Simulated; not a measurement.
This script for a calculation of the elastic constants of LiNO3, space group R-3m with the DFT code, driven from Python holds a mistake.

The script, `elastic_lino3.py`:
```python
"""Elastic constants of LiNO3."""

import logging
import sys
import warnings

import dft as az
import numpy as np

logging.basicConfig(stream=sys.stdout, format="[%(levelname)s] %(message)s")
log = logging.getLogger("lino3")
log.setLevel(logging.INFO)


def main() -> None:
    warnings.simplefilter("ignore", az.DeckWarning)

    lino3 = (
        az.Lattice.of((2.061322, 1.190105, 3.356127), (-2.061322, 1.190105, 3.356127), (0.0, -2.380209, 3.356127))
        .atom("Li", (0.0, 0.0, 0.0))
        .atom("N", (0.5, 0.5, 0.5))
        .atom("O", (0.0, 0.0, 0.5))
        .atom("O", (0.5, 0.0, 0.0))
        .atom("O", (0.0, 0.5, 0.0))
    )

    calculation = (
        lino3.calculation()
        .functional("pbesol")
        .occupations(az.OccupationsMethod.FIXED)
        .scf(tolerance=1e-08)
        .kpoints(7, 7, 7)
    )
    done = calculation.elastic("clamped_ion", amplitude=0.01).run(threads=1, pin="off")
    elastic = done.elastic

    print(np.array2string(np.round(elastic.c_gpa, 1) + 0.0, suppress_small=True))
    print("Voigt stress of the unstrained cell (GPa, tension positive):", np.round(elastic.sigma0_gpa, 3) + 0.0)
    print("smallest eigenvalue of C:", round(elastic.stability.min_eigenvalue_gpa, 1), "GPa; stable:", elastic.stability.stable)
    # averaged moduli need a positive definite tensor
    if elastic.stability.min_eigenvalue_gpa > 0:
        m = elastic.moduli
        anisotropy = 5 * m.g_voigt_gpa / m.g_reuss_gpa + m.k_voigt_gpa / m.k_reuss_gpa - 6
        log.info(f"Voigt K {m.k_voigt_gpa:.1f} G {m.g_voigt_gpa:.1f}; Reuss K {m.k_reuss_gpa:.1f} G {m.g_reuss_gpa:.1f}; universal anisotropy index {anisotropy:.3f}")


if __name__ == "__main__":
    main()
```

```console
$ python elastic_lino3.py
RunWarning: iter 1: σ=0 fill of 13 bands saw a band overlap (occupied 3.9218 eV > unoccupied 2.5573 eV) — on an unconverged iterate often a transient of an unconverged empty band; one that stands at the close is told there (band_overlap_at_count); if the run fails to converge, the spectrum is likely genuinely metallic at σ=0 — use a smearing of finite width or the tetrahedron method (which not every kind of run takes: see the entry of scf.occupations.method in the input reference), with at least one empty band (raise scf.n_extra_bands, or leave it out; where the count is already the smallest k-point's plane-wave count, raise basis.ecutwfc first)
RunWarning: the bands overlap at the fill by count (13 filled at each k-point of a channel): the highest filled level, 3.802995 eV at k-index 42, stands 1.3928 eV over the lowest empty one, 2.410237 eV at k-index 3, so that a fill of the lowest levels lies lower and no gap is reported. A metal, or a carrier in a host's bands, wants a smearing of finite width or the tetrahedron method (`scf.occupations.method`). A defect's level that its images broaden is meant whole, and this fill is then the right one; a shifted mesh or single k-points narrow the overlap
Traceback (most recent call last):
  File "elastic_lino3.py", line 48, in <module>
    main()
    ~~~~^^
  File "elastic_lino3.py", line 34, in main
    done = calculation.elastic("clamped_ion", amplitude=0.01).run(threads=1, pin="off")
  ...
dft.NonConvergedError: elastic constants: the member of strain η1, δ = -2.0e-2 was refused. The lowest bands are filled with no smearing (scf.occupations.method: fixed, or a scf.occupations.width too small to smear), and the least direct gap between the highest filled and the lowest empty band changed from 1.377e-2 eV in the unstrained reference solve (k-index 36) to 7.616e-2 eV here (k-index 28): a change at least as large as the gap itself. The elastic constants would then depend on elastic.amplitude. Either make elastic.amplitude more than 22 times smaller, tighten scf.convergence.dr2_threshold (unset: the batch's own, tighter default), and check that a still smaller elastic.amplitude gives the same result (a smaller reduction can pass this check and still be wrong); or set scf.occupations.method: fermi_dirac with scf.occupations.width left out (that changes the method: the result is a smeared one, and can differ much where the gap is narrow; this check is not made under a smearing, and the result can still depend on the amplitude or on the k-point mesh: how to check it, for each kind of run, stands in the Limitations named next). See scf.occupations.method, Limitations, in [...]
The last result that the run could keep is in <dir> where next_state_free_energy_ev on a file's second line is a number, the run has left its state, where lower_state_in_no_save there is true it has gone on to a lower one that no save has, where lower_state_not_kept there is true it has shown a lower one that it does not keep, where withdrawn there is true it has taken that telling back, where relaxation_convergence_pending there is true the relaxation had not been seen to end on it, where checkpoint_pending there is true a resume need not go on from it, and where ended_on there is non_converged, with further_exchange_loops ahead (goes_on_to, as later_telling there has it, where it stands), the run gives no result, that one neither; one whose goes_on_to is unconverged_end is of a structure not shown to be relaxed.
```
(Warnings from the package without file and line, shortened, repeats left out; library frames cut from the traceback.)

Why does it end like this?

The fault: fixed occupations, though the bands overlap at this level of theory. The correction:

```diff
--- before
+++ after
@@ -29,3 +29,3 @@
         .functional("pbesol")
-        .occupations(az.OccupationsMethod.FIXED)
+        .occupations("fermi_dirac", width=0.1)
         .scf(tolerance=1e-08)
```

The mended script runs so:

```console
$ python elastic_lino3.py
[[  55.2  270.5    3.8   -0.8    0.     0. ]
 [ 270.5   55.2    3.8    0.8    0.     0. ]
 [  12.2   12.2   74.6    0.     0.     0. ]
 [  -0.8    0.8    0.    15.9    0.     0. ]
 [   0.     0.     0.     0.    15.9   -0.8]
 [   0.     0.     0.     0.    -0.8 -107.6]]
Voigt stress of the unstrained cell (GPa, tension positive): [9.666 9.666 1.361 0.    0.    0.   ]
smallest eigenvalue of C: -215.3 GPa; stable: False
```

For a metal this k-point mesh is coarse: on a finer one energies can move by several to tens of meV an atom and pressures by half a GPa or more, differences at one mesh by less. The program warned that this SCF threshold is loose for forces or stresses. The cell stands under an uneven stress, so these stress-strain coefficients aren't symmetric, and eigenvalues smaller than that stress decide nothing. At these settings the cell as given stands under about -7 GPa, so it isn't at this functional's equilibrium volume. The structure comes from a database of computed cells and needn't be a stable or known phase. The constants belong to the cell that was strained; where it wasn't relaxed first it may be under stress. The script silences the warnings on its input, which a real study should read. Hardware and time: 48 s on 1 thread of Arm Neoverse V1, on a shared host, peak memory 0.45 GiB.

(A comment or docstring line of the script was reworded after the run, the code is as it ran; lines on the test bed's own set-up are left out of the output.)
